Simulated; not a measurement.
# Ta5C: a trial structure relaxed, part 2 of 3

The task: take a trial cell of Ta5C to zero force and stress.

DFT PBE, scalar-relativistic, plane waves, PAW. Earlier steps stand in the parts before.

**3. Coarse relaxation**

The input, input.yaml:

```yaml
crystal:
  lattice:
    - [5.14105472, 0.0, 0.0]
    - [-2.57052736, 4.45228399, 0.0]
    - [0.0, 0.0, 4.14573936]
  atoms:
    - { symbol: Ta, position: [0.66666667, 0.33333333, 0.0] }
    - { symbol: Ta, position: [0.5, 0.0, 0.5] }
    - { symbol: Ta, position: [0.5, 0.5, 0.5] }
    - { symbol: Ta, position: [0.0, 0.5, 0.5] }
    - { symbol: Ta, position: [0.33333333, 0.66666667, 0.0] }
    - { symbol: C, position: [0.0, 0.0, 0.0] }
basis:
  ecutwfc: 420
kpoints:
  mp_grid: { grid: [6, 6, 4] }
hamiltonian:
  xc: pbe
scf:
  occupations: { method: gaussian, width: 0.1 }
  lower_state_search: "off"
output:
  forces: true
  stress: true
  eigenvalues: true
relax:
  adjacent_minimum: "off"
  f_tol: 0.04
  max_steps: 70
  cell: { stress_tol: 0.4 }
```

On the command line:

```bash
dft run input.yaml --threads 1 --pin off --max-ram 2560MiB --backend cpu --events-out ev --progress --plain --runs-dir out
```

Output:

```text
Warning: RAYON_NUM_THREADS=1 ignored (pool sized by the plan → 1); use --threads N
Engine: dft, x86_64-unknown-linux-gnu
Pseudopotentials: kind: paw
Pseudopotential: Ta, paw, valence charge 13, recommended cutoff 420 eV (normal), Ta.paw
Pseudopotential: C, paw, valence charge 4, recommended cutoff 420 eV (normal), C.paw
Functional definition: PBE
  parameter kappa = 0.804
  parameter beta = 0.06672455060314922
  exchange = pbe_x(kappa = kappa, mu = beta*pi^2/3)
  correlation = pbe_c(beta = beta)
Crystal: 6 atoms, lattice volume = 94.894 Å³
Basis set: ecut = 420 eV, 1843 PW (Γ), exchange–correlation on 72×72×60 points (8 copies of the dense FFT grid, shifted against one another)
Bands: 42, of which v1, the nominal top of the filled ones, is band 35 counted from 1 (34 counted from 0)
Symmetry: 24 space group operations
Space group: P6/mmm (ITA 191), of the structure as read, at distance tolerance 4.6e-5 Å
k-points: 21 of 144
Non-local potential: Ta, projectors of the file, l = 0: 3, l = 1: 2, l = 2: 2, l = 3: 1
Non-local potential: C, projectors of the file, l = 0: 2, l = 1: 2, l = 2: 1
PAW form: soft (Blöchl's): semilocal exchange-correlation on the pseudo side does not see the compensation charge
PAW one-centre angular grid: Ta, 590 points (default); XC on 64 Gauss nodes
PAW one-centre angular grid: C, 110 points (default); XC on 64 Gauss nodes
Initial density: superposition of atomic densities (neutral atoms: chi_scale 0, normalization atom), corrected by the library's trained network
Initial wavefunctions: pseudopotential atomic-orbital guess
Functional: x = pbe(κ = 0.804, μ = 0.2195149727645171), c = pbe(β = 0.06672455060314922)
SCF iter   1: F=—  HF=-49897.847182 eV  |F-HF|=—  |Δ(HF+E_count)|=         —  Δρ=2.07e-2  dr2=1.14e0  ethr=1.77e-3  ⟨swp⟩=6.2  Hψ=3570  notcnv=0
preconditioner: auto → Kerker (q_TF=auto, 2.587 Å⁻¹)  [metal: Δε(μ)=0.039 eV  Ē_g=4.924 eV  σ=0.100 eV  W_gap=0.22  n_scr=26 (ndim 8)  ℏωp=20.5 eV  f_vac=0.000  D(μ)=5.15/eV (n_scr^D=46)]
SCF iter   2: F=—  HF=-49897.698999 eV  |F-HF|=—  |Δ(HF+E_count)|=   1.48e-1  Δρ=6.37e-3  dr2=5.92e-2  ethr=1.65e-3  ⟨swp⟩=2.2  Hψ=1157  notcnv=0  defer=29
SCF iter   3: F=—  HF=-49897.687444 eV  |F-HF|=—  |Δ(HF+E_count)|=   1.16e-2  Δρ=3.59e-3  dr2=1.69e-2  ethr=8.57e-5  ⟨swp⟩=1.9  Hψ=1035  notcnv=0  defer=37
SCF iter   4: F=—  HF=-49897.683140 eV  |F-HF|=—  |Δ(HF+E_count)|=   4.30e-3  Δρ=6.07e-4  dr2=5.22e-4  ethr=2.46e-5  ⟨swp⟩=2.0  Hψ=1144  notcnv=0  defer=37
SCF iter   5: F=—  HF=-49897.683104 eV  |F-HF|=—  |Δ(HF+E_count)|=   3.58e-5  Δρ=1.60e-4  dr2=3.19e-5  ethr=7.57e-7  ⟨swp⟩=2.0  Hψ=1148  notcnv=0  defer=37
SCF iter   6: F=—  HF=-49897.683113 eV  |F-HF|=—  |Δ(HF+E_count)|=   8.84e-6  Δρ=4.82e-5  dr2=2.14e-6  ethr=4.62e-8  ⟨swp⟩=2.0  Hψ=1175  notcnv=0  defer=36
SCF iter   7: F=—  HF=-49897.683113 eV  |F-HF|=—  |Δ(HF+E_count)|=   1.10e-7  Δρ=1.33e-5  dr2=3.51e-7  ethr=3.10e-9  ⟨swp⟩=2.0  Hψ=1134  notcnv=0  defer=36
SCF iter   8: F=-49897.683113 eV  HF=-49897.683113 eV  |F-HF|=2.33e-8  |Δ(HF+E_count)|=   6.68e-9  Δρ=3.91e-6  dr2=3.63e-8  ethr=1.45e-10  ⟨swp⟩=12.1  Hψ=3706  notcnv=0
SCF 1 converged in 8 iterations: F = -49897.683113 eV  dr2 = 3.63e-8
relax step   1: F+E_penalty+E_count = -49897.68311307 eV  Δ(F+E_penalty+E_count) = +0.000e0 eV  max|allowed force component| = 6.476e-17 eV/Å  Δτ_max = 0.0000 Å  P = +53.473 GPa  Ω = 94.894 Å³  (8 SCF iters, dr2 threshold 1.00e-7 eV, accepted)
Crystal: 6 atoms, lattice volume = 106.095 Å³
Basis set: ecut = 420 eV, 2073 PW (Γ), exchange–correlation on 72×72×60 points (8 copies of the dense FFT grid, shifted against one another)
Initial density: handed on by an earlier stage of this run
Initial wavefunctions: those handed on with the density
iter 1 solved again at ethr=2.42e-3 eV; its pass at ethr=3.10e-3 eV (dr2=1.67e0 eV) is discarded
SCF iter   1: F=—  HF=-49900.657803 eV  |F-HF|=—  |Δ(HF+E_count)|=         —  Δρ=2.13e-2  dr2=1.67e0  ethr=2.42e-3  ⟨swp⟩=1.0  Hψ=4875  notcnv=0
preconditioner: auto → Kerker (q_TF=auto, 2.540 Å⁻¹)  [metal: Δε(μ)=0.066 eV  Ē_g=4.406 eV  σ=0.100 eV  W_gap=0.36  n_scr=26 (ndim 8)  ℏωp=19.4 eV  f_vac=0.000  D(μ)=5.36/eV (n_scr^D=46)]
SCF iter   2: F=—  HF=-49900.507174 eV  |F-HF|=—  |Δ(HF+E_count)|=   1.51e-1  Δρ=1.16e-2  dr2=5.49e-1  ethr=2.42e-3  ⟨swp⟩=1.0  Hψ=882  notcnv=0
SCF iter   3: F=—  HF=-49900.421070 eV  |F-HF|=—  |Δ(HF+E_count)|=   8.61e-2  Δρ=2.52e-3  dr2=9.05e-3  ethr=7.95e-4  ⟨swp⟩=2.7  Hψ=1151  notcnv=0  defer=3
SCF iter   4: F=—  HF=-49900.418732 eV  |F-HF|=—  |Δ(HF+E_count)|=   2.34e-3  Δρ=7.12e-4  dr2=1.55e-3  ethr=1.31e-5  ⟨swp⟩=2.0  Hψ=1295  notcnv=0  defer=4
SCF iter   5: F=—  HF=-49900.418555 eV  |F-HF|=—  |Δ(HF+E_count)|=   1.77e-4  Δρ=2.39e-4  dr2=9.40e-5  ethr=2.24e-6  ⟨swp⟩=2.0  Hψ=1055  notcnv=0  defer=4
SCF iter   6: F=—  HF=-49900.418614 eV  |F-HF|=—  |Δ(HF+E_count)|=   5.81e-5  Δρ=6.60e-5  dr2=5.69e-6  ethr=1.36e-7  ⟨swp⟩=2.0  Hψ=1151  notcnv=0  defer=4
SCF iter   7: F=-49900.418615 eV  HF=-49900.418615 eV  |F-HF|=1.50e-7  |Δ(HF+E_count)|=   1.28e-6  Δρ=1.73e-5  dr2=4.57e-7  ethr=8.70e-10  ⟨swp⟩=10.1  Hψ=3742  notcnv=0
the search or the solves at the SCF's close seem to have found levels that the self-consistency loop had missed (the run counts 1). By its estimate they hold under 1e-12 electrons; where the run keeps them, the occupations were computed again with them
SCF 2 converged in 7 iterations: F = -49900.418615 eV  dr2 = 4.57e-7
relax step   2: F+E_penalty+E_count = -49900.41861469 eV  Δ(F+E_penalty+E_count) = -2.736e0 eV  max|allowed force component| = 1.850e-17 eV/Å  Δτ_max = 0.0000 Å  P = +23.790 GPa  Ω = 106.095 Å³  energy of the carried Pulay correction = -7.696e-3 eV  (7 SCF iters, dr2 threshold 6.00e-7 eV, accepted)
Crystal: 6 atoms, lattice volume = 117.038 Å³
Basis set: ecut = 420 eV, 2301 PW (Γ), exchange–correlation on 72×72×60 points (8 copies of the dense FFT grid, shifted against one another)
iter 1 solved again at ethr=1.82e-3 eV; its pass at ethr=3.10e-3 eV (dr2=1.25e0 eV) is discarded
SCF iter   1: F=—  HF=-49901.591797 eV  |F-HF|=—  |Δ(HF+E_count)|=         —  Δρ=1.74e-2  dr2=1.25e0  ethr=1.82e-3  ⟨swp⟩=1.0  Hψ=4812  notcnv=0
preconditioner: auto → Kerker (q_TF=auto, 2.498 Å⁻¹)  [metal: Δε(μ)=0.043 eV  Ē_g=4.027 eV  σ=0.100 eV  W_gap=0.24  n_scr=26 (ndim 8)  ℏωp=18.5 eV  f_vac=0.000  D(μ)=6.06/eV (n_scr^D=58)]
SCF iter   2: F=—  HF=-49901.485735 eV  |F-HF|=—  |Δ(HF+E_count)|=   1.06e-1  Δρ=9.10e-3  dr2=3.82e-1  ethr=1.81e-3  ⟨swp⟩=1.0  Hψ=882  notcnv=0
SCF iter   3: F=—  HF=-49901.429752 eV  |F-HF|=—  |Δ(HF+E_count)|=   5.60e-2  Δρ=1.78e-3  dr2=7.58e-3  ethr=5.54e-4  ⟨swp⟩=2.7  Hψ=1074  notcnv=0  defer=2
SCF iter   4: F=—  HF=-49901.427778 eV  |F-HF|=—  |Δ(HF+E_count)|=   1.97e-3  Δρ=5.98e-4  dr2=1.12e-3  ethr=1.10e-5  ⟨swp⟩=2.0  Hψ=1314  notcnv=0  defer=2
SCF iter   5: F=—  HF=-49901.427671 eV  |F-HF|=—  |Δ(HF+E_count)|=   1.08e-4  Δρ=2.52e-4  dr2=1.39e-4  ethr=1.63e-6  ⟨swp⟩=2.0  Hψ=1104  notcnv=0  defer=2
SCF iter   6: F=—  HF=-49901.427610 eV  |F-HF|=—  |Δ(HF+E_count)|=   6.04e-5  Δρ=6.31e-5  dr2=7.10e-6  ethr=2.02e-7  ⟨swp⟩=2.0  Hψ=1112  notcnv=0  defer=2
SCF iter   7: F=—  HF=-49901.427612 eV  |F-HF|=—  |Δ(HF+E_count)|=   1.66e-6  Δρ=2.06e-5  dr2=6.02e-7  ethr=1.03e-8  ⟨swp⟩=2.0  Hψ=1156  notcnv=0  defer=2
SCF iter   8: F=-49901.427612 eV  HF=-49901.427612 eV  |F-HF|=1.87e-9  |Δ(HF+E_count)|=   1.44e-7  Δρ=3.61e-6  dr2=1.81e-8  ethr=8.70e-10  ⟨swp⟩=8.8  Hψ=3382  notcnv=0
SCF 3 converged in 8 iterations: F = -49901.427612 eV  dr2 = 1.81e-8
relax step   3: F+E_penalty+E_count = -49901.42761230 eV  Δ(F+E_penalty+E_count) = -1.009e0 eV  max|allowed force component| = 5.551e-17 eV/Å  Δτ_max = 0.0000 Å  P = +5.390 GPa  Ω = 117.038 Å³  energy of the carried Pulay correction = -1.443e-2 eV  (8 SCF iters, dr2 threshold 6.00e-7 eV, accepted)
[... from here on, the SCF cycles and remarks between the steps are left out ...]
relax step   4: F+E_penalty+E_count = -49901.52067348 eV  Δ(F+E_penalty+E_count) = -9.306e-2 eV  max|allowed force component| = 7.401e-17 eV/Å  Δτ_max = 0.0000 Å  P = +0.644 GPa  Ω = 120.551 Å³  energy of the carried Pulay correction = -1.645e-2 eV  (6 SCF iters, dr2 threshold 6.00e-7 eV, accepted)
relax step   5: F+E_penalty+E_count = -49901.53442680 eV  Δ(F+E_penalty+E_count) = -1.375e-2 eV  max|allowed force component| = 2.698e-17 eV/Å  Δτ_max = 0.0000 Å  P = +0.359 GPa  Ω = 120.363 Å³  energy of the carried Pulay correction = -1.633e-2 eV  (6 SCF iters, dr2 threshold 6.00e-7 eV, accepted)
relax step   6: F+E_penalty+E_count = -49901.53537890 eV  Δ(F+E_penalty+E_count) = -9.521e-4 eV  max|allowed force component| = 1.018e-16 eV/Å  Δτ_max = 0.0000 Å  P = -0.015 GPa  Ω = 120.608 Å³  energy of the carried Pulay correction = -1.647e-2 eV  (6 SCF iters, dr2 threshold 6.00e-7 eV, accepted)
relax step   7: F+E_penalty+E_count = -49901.57090197 eV  Δ(F+E_penalty+E_count) = -3.552e-2 eV  max|allowed force component| = 8.712e-17 eV/Å  Δτ_max = 0.0000 Å  P = +0.193 GPa  Ω = 120.608 Å³  stress off target by 4.26e-1 GPa  SCF on the basis re-selected at this cell (its energy is not comparable with the rows above)  (6 SCF iters)
relax step   8: F+E_penalty+E_count = -49901.57168599 eV  Δ(F+E_penalty+E_count) = -7.840e-4 eV  max|allowed force component| = 3.624e-17 eV/Å  Δτ_max = 0.0000 Å  P = -0.039 GPa  Ω = 120.708 Å³  energy of the carried Pulay correction = -2.373e-5 eV  (6 SCF iters, dr2 threshold 4.54e-7 eV, accepted)
relax step   9: F+E_penalty+E_count = -49901.57215743 eV  Δ(F+E_penalty+E_count) = -4.714e-4 eV  max|allowed force component| = 7.633e-17 eV/Å  Δτ_max = 0.0000 Å  P = -0.083 GPa  Ω = 120.638 Å³  energy of the carried Pulay correction = +3.252e-5 eV  (6 SCF iters, accepted)
relax step  10: F+E_penalty+E_count = -49901.57409289 eV  Δ(F+E_penalty+E_count) = -1.935e-3 eV  max|allowed force component| = 4.626e-17 eV/Å  Δτ_max = 0.0000 Å  P = -0.049 GPa  Ω = 120.336 Å³  energy of the carried Pulay correction = +2.303e-4 eV  (7 SCF iters, accepted)
relax step  11: F+E_penalty+E_count = -49901.61137885 eV  Δ(F+E_penalty+E_count) = -3.729e-2 eV  max|allowed force component| = 6.939e-18 eV/Å  Δτ_max = 0.0000 Å  P = +0.206 GPa  Ω = 119.240 Å³  energy of the carried Pulay correction = +9.426e-4 eV  (8 SCF iters, accepted)
relax step  12: F+E_penalty+E_count = -49901.61158129 eV  Δ(F+E_penalty+E_count) = -2.024e-4 eV  max|allowed force component| = 9.252e-18 eV/Å  Δτ_max = 0.0000 Å  P = +1.267 GPa  Ω = 117.703 Å³  energy of the carried Pulay correction = +1.892e-3 eV  (6 SCF iters, dr2 threshold 6.00e-7 eV, rejected (line search))
relax step  13: F+E_penalty+E_count = -49901.62723999 eV  Δ(F+E_penalty+E_count) = -1.586e-2 eV  max|allowed force component| = 5.541e-18 eV/Å  Δτ_max = 0.0000 Å  P = -0.479 GPa  Ω = 119.613 Å³  energy of the carried Pulay correction = +8.831e-4 eV  (8 SCF iters, accepted)
relax step  14: F+E_penalty+E_count = -49901.62560590 eV  Δ(F+E_penalty+E_count) = +1.634e-3 eV  max|allowed force component| = 4.626e-18 eV/Å  Δτ_max = 0.0000 Å  P = +0.377 GPa  Ω = 118.560 Å³  energy of the carried Pulay correction = +1.468e-3 eV  (6 SCF iters, dr2 threshold 6.00e-7 eV, rejected (line search))
relax step  15: F+E_penalty+E_count = -49901.63043924 eV  Δ(F+E_penalty+E_count) = -3.199e-3 eV  max|allowed force component| = 4.626e-18 eV/Å  Δτ_max = 0.0000 Å  P = +0.015 GPa  Ω = 119.039 Å³  energy of the carried Pulay correction = +1.190e-3 eV  (7 SCF iters, accepted)
Basis set: ecut = 420 eV, 2351 PW (Γ), exchange–correlation on 72×72×72 points (8 copies of the dense FFT grid, shifted against one another)
iter 1 solved again at ethr=2.12e-7 eV; its pass at ethr=3.10e-3 eV (dr2=1.46e-4 eV) is discarded
SCF iter   1: F=—  HF=-49901.632563 eV  |F-HF|=—  |Δ(HF+E_count)|=         —  Δρ=3.24e-4  dr2=6.93e-6  ethr=2.12e-7  ⟨swp⟩=3.7  Hψ=5753  notcnv=0
preconditioner: auto → Kerker (q_TF=auto, 2.491 Å⁻¹)  [metal: Δε(μ)=0.037 eV  Ē_g=3.931 eV  σ=0.100 eV  W_gap=0.20  n_scr=28 (ndim 8)  ℏωp=18.3 eV  f_vac=0.000  D(μ)=6.53/eV (n_scr^D=70)]
SCF iter   2: F=—  HF=-49901.632782 eV  |F-HF|=—  |Δ(HF+E_count)|=   2.18e-4  Δρ=1.67e-4  dr2=1.79e-6  ethr=1.01e-8  ⟨swp⟩=2.0  Hψ=1138  notcnv=0
SCF iter   3: F=—  HF=-49901.632843 eV  |F-HF|=—  |Δ(HF+E_count)|=   6.14e-5  Δρ=4.94e-6  dr2=9.48e-9  ethr=2.60e-9  ⟨swp⟩=2.0  Hψ=1302  notcnv=0
iter 4 did not close the SCF: its close was put off for the readings that it lacked (scf_convergence_deferred on its scf_iter line)
SCF iter   4: F=-49901.632843 eV  HF=-49901.632843 eV  |F-HF|=1.60e-10  |Δ(HF+E_count)|=   1.89e-8  Δρ=7.74e-7  dr2=9.22e-10  ethr=1.37e-11  ⟨swp⟩=2.0  Hψ=1392  notcnv=0
iter 5 did not close the SCF: its close was put off for the readings that it lacked (scf_convergence_deferred on its scf_iter line)
SCF iter   5: F=-49901.632843 eV  HF=-49901.632843 eV  |F-HF|=4.37e-11  |Δ(HF+E_count)|=  8.00e-11  Δρ=2.66e-7  dr2=1.75e-10  ethr=1.34e-12  ⟨swp⟩=2.0  Hψ=1127  notcnv=0
SCF iter   6: F=-49901.632843 eV  HF=-49901.632843 eV  |F-HF|=1.46e-11  |Δ(HF+E_count)|=  1.46e-11  Δρ=6.43e-8  dr2=6.16e-12  ethr=1.00e-12  ⟨swp⟩=3.7  Hψ=2410  notcnv=0
SCF 16 converged in 6 iterations: F = -49901.632843 eV  dr2 = 6.16e-12
relax step  16: F+E_penalty+E_count = -49901.63284306 eV  Δ(F+E_penalty+E_count) = -2.404e-3 eV  max|allowed force component| = 6.939e-18 eV/Å  Δτ_max = 0.0000 Å  P = +0.032 GPa  Ω = 119.039 Å³  stress off target by 1.26e-1 GPa  SCF on the basis re-selected at this cell (its energy is not comparable with the rows above)  (6 SCF iters)
basis re-selected at this cell: Δ(F+E_penalty+E_count) = -2.404e-3 eV, ΔP = +0.017 GPa vs the last step (what re-selecting the basis moved, of the pressure what is left beyond the Pulay correction that the steps carried, after the strain that the cell walked since its last selection, with what the two solves' SCF thresholds leave and, on support functions, any second-order correction that the steps lacked; it is no measure of the basis error at this ecutwfc). The dense FFT grid was sized anew with the basis: this SCF ran on 36×36×36 points, the steps before it on 40×40×32, so part of this shift can come from that change (see relax.cell in the input reference). This SCF's stress stands 1.26e-1 GPa from its target on what of the cell is left free (relax.cell.stress_tol is 4.00e-1 GPa) and its largest allowed force component is 6.94e-18 eV/Å (relax.f_tol is 4.00e-2 eV/Å): within both
SCF converged after 6 iterations
Free energy (F): -49901.632843 eV
Harris-Foulkes:  -49901.632843 eV  (|F-HF|=1.46e-11)
Internal energy: -49901.600174 eV  (E = F + TS)
E sigma→0 (E₀):  -49901.616508 eV
Entropy (-TS):   -0.032669 eV (-5.445 meV/atom)
Fermi energy:    13.991851 eV
--- Per-component energies (eV) ---
  E_band       = -791.100546
  E_kinetic    = 1899.205444
  E_local      = -4193.894552  (includes V_loc(G=0)·N_el)
  E_nonlocal   = 107.255198
  E_hartree    = 1516.789673
  E_xc         = -1131.744578
  E_vxc        = -1068.330779  (∫ρ·V_xc dr)
  E_paw        = -42080.889274  (= ΣΔE_a)
  E_vpaw       = -568.915989  (= ΣTr[D̂ρ^β])
  E_aug_tail   = 0.000764  (compensation charges beyond the density's cutoff)
  E_ewald      = -6018.322848
  E_smearing   = -0.032669  (= −TS)
  E_closure    = -0.000000  (closes the sum)
  Σ components = -49901.632843   (vs F -49901.632843, Δ=0.00e0)
--- Forces (eV/Å), atoms counted from 1 ---
  atom   1  Ta     0.00000000    -0.00000000     0.00000000
  atom   2  Ta     0.00000000    -0.00000000     0.00000000
  atom   3  Ta     0.00000000    -0.00000000     0.00000000
  atom   4  Ta     0.00000000    -0.00000000     0.00000000
  atom   5  Ta    -0.00000000     0.00000000    -0.00000000
  atom   6  C      0.00000000    -0.00000000     0.00000000
  max |Σ_I F_I| component: 1.17e-29 eV/Å
--- Stress (GPa, compression-positive) ---
       -0.015050       0.000000       0.000000
       -0.000000      -0.015050      -0.000000
        0.000000       0.000000       0.126256
  P = ⅓ Tr σ = 0.0321 GPa (0.321 kbar)
--- Band table (eV; the first three rows and the last of 21) ---
  k-point 0: bands = ["-53.6543", "-53.6114", "-53.0808", "-52.8436", "-52.8436", "-21.0134", "-20.4692", "-20.2845", "-20.2845", "-20.2259", "-20.2259", "-20.0650", "-19.9248", "-19.9248", "-19.3489", "-19.3489", "-19.3376", "-19.0207", "-18.6110", "-18.6110", "4.6544", "7.6396", "10.8066", "11.2094", "11.5927", "11.6342", "11.6342", "11.7831", "11.7831", "12.4342", "12.4342", "12.9966", "12.9966", "13.0655", "13.8020", "13.8020", "13.8622", "14.5589", "17.2438", "17.5489", "17.5489", "17.6233"]
  k-point 1: bands = ["-53.6529", "-53.6114", "-53.0823", "-52.8436", "-52.8436", "-21.0681", "-20.3426", "-20.3137", "-20.3137", "-20.2134", "-20.2134", "-20.0003", "-19.9368", "-19.9368", "-19.4821", "-19.3149", "-19.3149", "-19.0207", "-18.6127", "-18.6127", "4.8035", "7.8999", "10.1223", "10.7305", "11.2846", "11.3165", "11.3165", "11.3667", "11.3667", "12.7680", "12.7680", "13.3626", "13.3626", "13.5629", "14.2247", "14.2247", "14.3210", "15.8705", "16.0575", "16.9726", "16.9726", "18.2193"]
  k-point 2: bands = ["-53.6515", "-53.6114", "-53.0839", "-52.8436", "-52.8436", "-21.1170", "-20.3411", "-20.3411", "-20.1996", "-20.1996", "-20.1462", "-19.9501", "-19.9501", "-19.9415", "-19.6963", "-19.2827", "-19.2827", "-19.0207", "-18.6145", "-18.6145", "4.9561", "8.1931", "9.4828", "10.4509", "11.0147", "11.0147", "11.1601", "11.1601", "11.5954", "12.7884", "12.7884", "13.2603", "14.0565", "14.3130", "14.3130", "14.9017", "14.9017", "15.2941", "15.2941", "15.5188", "18.0571", "18.0571"]
  k-point 20: bands = ["-53.6315", "-53.6315", "-52.9648", "-52.9648", "-52.8434", "-20.3775", "-20.3599", "-20.3599", "-20.1647", "-20.1647", "-19.9470", "-19.9109", "-19.9021", "-19.9021", "-19.4750", "-19.4750", "-19.3444", "-19.3444", "-19.2855", "-18.9226", "5.2477", "10.3128", "10.3128", "10.7703", "10.9776", "10.9776", "11.9451", "11.9451", "13.0089", "13.0938", "13.1476", "13.1476", "13.4645", "13.6235", "13.6235", "14.1230", "14.1230", "14.1848", "16.2972", "16.2972", "16.3859", "16.3859"]
--- Relaxed structure (14 steps of the walk, 12 accepted, 2 SCFs on fresh bases) ---
  F+E_penalty+E_count = -49901.63284306 eV   max|allowed force component| = 6.939e-18 eV/Å   (the final SCF, on the basis selected at the relaxed cell)
  cell:  # Å, volume = 119.0390 Å³
    - [5.199042306630436, -2.20152193932768e-32, -1.9690687189467375e-32]
    - [-2.599521153315218, 4.502502712892002, 6.336119605218255e-33]
    - [-1.5878542701968463e-32, -3.734411512819409e-33, 5.085246025287599]
  atoms:
    - { symbol: Ta, position: [0.6666666666666666, 0.3333333333333333, 0.0] }
    - { symbol: Ta, position: [0.5, 6.948550814864195e-35, 0.5] }
    - { symbol: Ta, position: [0.5, 0.5, 0.5] }
    - { symbol: Ta, position: [1.73441617999143e-33, 0.5, 0.5] }
    - { symbol: Ta, position: [0.3333333333333333, 0.6666666666666666, 0.0] }
    - { symbol: C, position: [-2.762074938494999e-34, -2.0633497285965062e-35, 1.3177747429038154e-82] }
```

Run time: 3.5 min. Hardware: 1 thread of Intel Xeon at 2.50GHz (Skylake/Cascade Lake), shared host; peak memory 0.45 GiB.

Step by step:

```
step  energy from step 1 (eV/cell)  largest force component (eV/Å)  pressure (GPa)  volume (Å³)
   1                        0.0000                          0.0000           53.47        94.89
   2                       -2.7355                          0.0000           23.79       106.10
   3                       -3.7445                          0.0000            5.39       117.04
   4                       -3.8376                          0.0000            0.64       120.55
   5                       -3.8513                          0.0000            0.36       120.36
   6                       -3.8523                          0.0000           -0.02       120.61
   7                       -3.8878                          0.0000            0.19       120.61
   8                       -3.8886                          0.0000           -0.04       120.71
   9                       -3.8890                          0.0000           -0.08       120.64
  10                       -3.8910                          0.0000           -0.05       120.34
  11                       -3.9283                          0.0000            0.21       119.24
  12                       -3.9285                          0.0000            1.27       117.70
  13                       -3.9441                          0.0000           -0.48       119.61
  14                       -3.9425                          0.0000            0.38       118.56
  15                       -3.9473                          0.0000            0.02       119.04
  16                       -3.9497                          0.0000            0.03       119.04
```

Step 1 is the start. Steps 7, 16 each repeat the geometry before them on a plane-wave basis chosen anew, so the energy can jump there without any move. Steps 12, 14 were tried and not accepted.

|  | before | after | change |
| --- | --- | --- | --- |
| a (Å) | 5.141 | 5.199 | +1.1 % |
| b (Å) | 5.141 | 5.199 | +1.1 % |
| c (Å) | 4.146 | 5.085 | +22.7 % |
| volume (Å³/atom) | 15.82 | 19.84 | +25.4 % |
| shortest distance (Å) | 2.549 | 2.600 | +2.0 % |
| space group (0.01 Å) | P6/mmm | P6/mmm | same |

Forces and stress were held to the start's 24 operations: a distortion of lower symmetry was not tested.

(Continued in part 3 of 3.)
